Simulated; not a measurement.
**The platinum atom (triplet): the correlation ladder, def2-SVPD**

How much of the correlation energy of the platinum atom (triplet) does each wave-function method recover here?

Method: def2-SVPD, core rule «outside noble gas», up to 4 orbitals frozen; program: unnamed code, Gaussian basis.

Plan: UHF; CCSD(T) on ROHF; CCSD(T) on UHF; CISD; CCSDT(Q) on ROHF; CCSDT(Q) on UHF; CASSCF and MRCISD+Q, 10 electrons in 6 orbitals; CASSCF and MRCISD+Q(relaxed), 10 electrons in 6 orbitals; CASSCF and NEVPT4(SD), 10 electrons in 6 orbitals; CASSCF and NEVPT2, 10 electrons in 6 orbitals.

2 further runs of the same task are left out: 2 that didn't finish.

**1. The atom**

A free atom, in its lowest state of this spin that the program finds. No spin-orbit coupling is included. Elements past krypton take def2 core potentials.

1 atom, charge 0, spin multiplicity 3.

In the tables R marks a restricted open-shell determinant and U an unrestricted one; 'valence' is the active space of 10 electrons in 6 orbitals; energies count from the table's Hartree-Fock row.

**2. UHF**

File in.yaml:

```yaml
crystal:
  periodic: [false, false, false]
  atoms:
    - {symbol: Pt, position_ang: [0.000000, 0.000000, 0.000000]}
basis:
  gaussian: {orbitals: def2-SVPD}
magnetization: {spin_polarized: true, initial_magnetization: 2}
hamiltonian: {xc: hf}
output: {orbitals: {seedname: orbitals}}
```

Run with:

```sh
$ dft run in.yaml --threads 1 --pin off --events-out ev --progress --plain --max-ram 2393MiB
```

The log of the run:

```text
Functional definition: HF
  name "HF"
  cite "Fock, Z. Phys. 61, 126 (1930) doi:10.1007/BF01340294"
  parent pbe
  exchange = exact_x
  correlation = 0
225 factors; integrals over basis functions are off by at most 2.4e-4 eV
mean field evaluation 1: about -3220.9929 eV, gradient 1.2e1 eV
mean field evaluation 2: about -3220.9934 eV, gradient 1.2e1 eV
mean field evaluation 4: about -3221.6377 eV, gradient 9.0e-1 eV
mean field evaluation 8: about -3221.6520 eV, gradient 1.2e-2 eV
mean field evaluation 16: about -3221.0858 eV, gradient 6.8e0 eV
mean field evaluation 32: about -3221.6498 eV, gradient 6.4e-2 eV
mean field evaluation 64: about -3221.3303 eV, gradient 5.7e-1 eV
mean field evaluation 96: about -3220.8673 eV, gradient 1.0e1 eV
mean field evaluation 128: about -3221.6502 eV, gradient 3.4e-1 eV
mean field evaluation 160: about -3221.6493 eV, gradient 3.7e-2 eV
mean field evaluation 192: about -3221.2707 eV, gradient 2.7e-1 eV
mean field evaluation 224: about -3221.6378 eV, gradient 9.0e-1 eV
mean field evaluation 256: about -3221.2080 eV, gradient 6.3e-1 eV
mean field evaluation 288: about -3220.2218 eV, gradient 1.9e0 eV
mean field -3221.65201432 eV, -118.3935278122 hartree, gradient 2.2e-6 eV, S^2 2.002886; 5 other end points of the search recorded, 0 dependent functions left out
reference -3221.65201432 eV, -118.3935278122 hartree; 10, 8 occupied and 25, 27 virtual orbitals, 225 factors
Total energy: -3221.65201432 eV, -118.3935278122 hartree
```

Wall time 0.39 s (1 thread of Intel Xeon 6975P-C, shared host).

From the report: ⟨S²⟩ of the determinant 2.003 (pure triplet: 2.00).

**3. CCSD(T) on ROHF**

File in.yaml:

```yaml
crystal:
  periodic: [false, false, false]
  atoms:
    - {symbol: Pt, position_ang: [0.000000, 0.000000, 0.000000]}
basis:
  gaussian: {orbitals: def2-SVPD}
magnetization: {spin_polarized: false, initial_magnetization: 2}
correlation: {method: ccsd_t, electrons: outside_noble_gas}
```

Same command.

The log of the run (excerpt; [...] marks lines left out):

```text
Functional definition: HF
  name "HF"
  cite "Fock, Z. Phys. 61, 126 (1930) doi:10.1007/BF01340294"
  parent pbe
[...]
225 factors; integrals over basis functions are off by at most 2.4e-4 eV
[...]
mean field -3221.59110072 eV, -118.3912892785 hartree, gradient 2.4e-6 eV, S^2 2.000000; 19 other end points of the search recorded, 0 dependent functions left out
[...]
determinant -3221.59110072 eV, -118.3912892785 hartree, with singles and doubles -3227.04213669 eV, -118.5916111557 hartree
determinant -3221.58725555 eV, -118.3911479712 hartree, with singles and doubles -3227.04228416 eV, -118.5916165752 hartree
determinant -3221.14657025 eV, -118.3749530852 hartree, with singles and doubles -3226.71559236 eV, -118.5796108728 hartree
determinant -3221.10323333 eV, -118.3733604826 hartree, with singles and doubles -3226.78393287 eV, -118.5821223403 hartree
[...]
determinant -3221.58725555 eV, -118.3911479712 hartree, with singles and doubles -3227.04269882 eV, -118.5916318135 hartree
determinant -3221.14657025 eV, -118.3749530852 hartree, with singles and doubles -3226.71562182 eV, -118.5796119553 hartree
determinant -3221.10323333 eV, -118.3733604826 hartree, with singles and doubles -3226.68893152 eV, -118.5786311049 hartree
determinant -3220.83993544 eV, -118.3636844636 hartree, with singles and doubles -3226.53162963 eV, -118.5728503673 hartree
4 core orbitals not correlated: weight in the atoms' cores, before any rotation towards them, 1.000 or more for the frozen orbitals, at most 0.000 for the correlated occupied ones
reference -3221.59110072 eV, -118.3912892785 hartree; 6, 4 occupied and 25, 27 virtual orbitals, 225 factors
second order -5.55253074 eV of doubles, -0.00119131 eV of singles
cycle   1  -5.45119946 eV  change   -2.2e-6 eV  update   1.0e-6
perturbative correction -0.11826957 eV, -0.0043463267 hartree
Total energy: -3227.16056975 eV, -118.5959634902 hartree
```

It took 2.4 s on 1 thread of Intel Xeon 6975P-C, shared host.

From the report: correlation -5.5695 eV; T1 0.013; largest double amplitude 0.03.

**4. CCSD(T) on UHF**

File in.yaml:

```yaml
crystal:
  periodic: [false, false, false]
  atoms:
    - {symbol: Pt, position_ang: [0.000000, 0.000000, 0.000000]}
basis:
  gaussian: {orbitals: def2-SVPD}
magnetization: {spin_polarized: true, initial_magnetization: 2}
correlation: {method: ccsd_t, electrons: outside_noble_gas}
```

The command is unchanged.

The log of the run (excerpt; [...] marks lines left out):

```text
Functional definition: HF
  name "HF"
  cite "Fock, Z. Phys. 61, 126 (1930) doi:10.1007/BF01340294"
  parent pbe
[...]
225 factors; integrals over basis functions are off by at most 2.4e-4 eV
[...]
mean field -3221.65201432 eV, -118.3935278122 hartree, gradient 1.6e-6 eV, S^2 2.002886; 20 other end points of the search recorded, 0 dependent functions left out
determinant -3221.65201432 eV, -118.3935278122 hartree, with singles and doubles -3227.09025917 eV, -118.5933796240 hartree
determinant -3221.64936344 eV, -118.3934303939 hartree, with singles and doubles -3227.08897075 eV, -118.5933322755 hartree
determinant -3221.28245285 eV, -118.3799466786 hartree, with singles and doubles -3226.79857502 eV, -118.5826604294 hartree
determinant -3221.24750425 eV, -118.3786623413 hartree, with singles and doubles -3226.86037116 eV, -118.5849313957 hartree
[...]
determinant -3221.64936344 eV, -118.3934303939 hartree, with singles and doubles -3227.08912135 eV, -118.5933378102 hartree
determinant -3221.28245285 eV, -118.3799466786 hartree, with singles and doubles -3226.79861357 eV, -118.5826618461 hartree
determinant -3221.24750425 eV, -118.3786623413 hartree, with singles and doubles -3226.75564929 eV, -118.5810829379 hartree
determinant -3220.96727151 eV, -118.3683639780 hartree, with singles and doubles -3226.59893543 eV, -118.5753238096 hartree
4 core orbitals not correlated: weight in the atoms' cores, before any rotation towards them, 1.000 or more for the frozen orbitals, at most 0.000 for the correlated occupied ones
reference -3221.65201432 eV, -118.3935278122 hartree; 6, 4 occupied and 25, 27 virtual orbitals, 225 factors
second order -5.53632621 eV of doubles, -0.00000000 eV of singles
cycle   1  -5.43855239 eV  change   -2.0e-6 eV  update   3.4e-6
perturbative correction -0.11731731 eV, -0.0043113315 hartree
Total energy: -3227.20788402 eV, -118.5977022576 hartree
```

Wall time 2.4 s (1 thread of Intel Xeon 6975P-C, shared host).

From the report: ⟨S²⟩ of the determinant 2.003 (pure triplet: 2.00); correlation -5.5559 eV; T1 0.015; largest double amplitude 0.03.

**5. CISD**

File in.yaml:

```yaml
crystal:
  periodic: [false, false, false]
  atoms:
    - {symbol: Pt, position_ang: [0.000000, 0.000000, 0.000000]}
basis:
  gaussian: {orbitals: def2-SVPD}
magnetization: {spin_polarized: false, initial_magnetization: 2}
correlation: {active_space: {ras: {orbitals: [4, 2, 25], electrons: 10, max_holes: 2, max_particles: 2}, fixed_orbitals: true}}
```

Same command.

The log of the run (excerpt; [...] marks lines left out):

```text
Functional definition: HF
  name "HF"
  cite "Fock, Z. Phys. 61, 126 (1930) doi:10.1007/BF01340294"
  parent pbe
[...]
225 factors; integrals over basis functions are off by at most 2.4e-4 eV
[...]
mean field -3221.59110072 eV, -118.3912892785 hartree, gradient 2.4e-6 eV, S^2 2.000000; 16 other end points of the search recorded, 0 dependent functions left out
reference -3221.59110072 eV, -118.3912892785 hartree; 10, 8 occupied and 25, 27 virtual orbitals, 225 factors
state -3226.77819184 eV, -118.5819113614 hartree
Total energy: -3226.77819184 eV, -118.5819113614 hartree
```

It took 1.3 s on 1 thread of Intel Xeon 6975P-C, shared host.

From the report: 23,637 determinants.

**6. CCSDT(Q) on ROHF**

File in.yaml:

```yaml
crystal:
  periodic: [false, false, false]
  atoms:
    - {symbol: Pt, position_ang: [0.000000, 0.000000, 0.000000]}
basis:
  gaussian: {orbitals: def2-SVPD}
magnetization: {spin_polarized: false, initial_magnetization: 2}
correlation: {method: ccsdt_q, electrons: outside_noble_gas}
```

Same command.

The log of the run (excerpt; [...] marks lines left out):

```text
Functional definition: HF
  name "HF"
  cite "Fock, Z. Phys. 61, 126 (1930) doi:10.1007/BF01340294"
  parent pbe
[...]
337 factors; integrals over basis functions are off by at most 2.0e-8 eV
[...]
mean field -3221.59110140 eV, -118.3912893036 hartree, gradient 1.2e-6 eV, S^2 2.000000; 19 other end points of the search recorded, 0 dependent functions left out
[...]
determinant -3221.59110140 eV, -118.3912893036 hartree, with singles and doubles -3227.04216902 eV, -118.5916123438 hartree
determinant -3221.58725622 eV, -118.3911479957 hartree, with singles and doubles -3227.04231639 eV, -118.5916177596 hartree
determinant -3221.14657049 eV, -118.3749530941 hartree, with singles and doubles -3226.71565536 eV, -118.5796131882 hartree
determinant -3221.10323349 eV, -118.3733604884 hartree, with singles and doubles -3226.78400614 eV, -118.5821250328 hartree
[...]
determinant -3221.14657049 eV, -118.3749530941 hartree, with singles and doubles -3226.71568506 eV, -118.5796142796 hartree
determinant -3221.10323349 eV, -118.3733604884 hartree, with singles and doubles -3226.68899710 eV, -118.5786335150 hartree
determinant -3220.83993567 eV, -118.3636844721 hartree, with singles and doubles -3226.53169220 eV, -118.5728526665 hartree
4 core orbitals not correlated: weight in the atoms' cores, before any rotation towards them, 1.000 or more for the frozen orbitals, at most 0.000 for the correlated occupied ones
reference -3221.59110140 eV, -118.3912893036 hartree; 6, 4 occupied and 25, 27 virtual orbitals, 337 factors
second order -5.55257067 eV of doubles, -0.00119133 eV of singles
cycle   1  -5.34724137 eV  change    2.1e-1 eV  update   6.3e-2
[...]
cycle  13  -5.57348516 eV  change   -1.1e-6 eV  update   1.1e-6
perturbative correction -0.00408667 eV, -0.0001501822 hartree
Total energy: -3227.16867322 eV, -118.5962612875 hartree
```

It took 7 s on 1 thread of Intel Xeon 6975P-C, shared host.

From the report: correlation -5.5776 eV; T1 0.012; largest double amplitude 0.03.

[end of part 1 of 2]
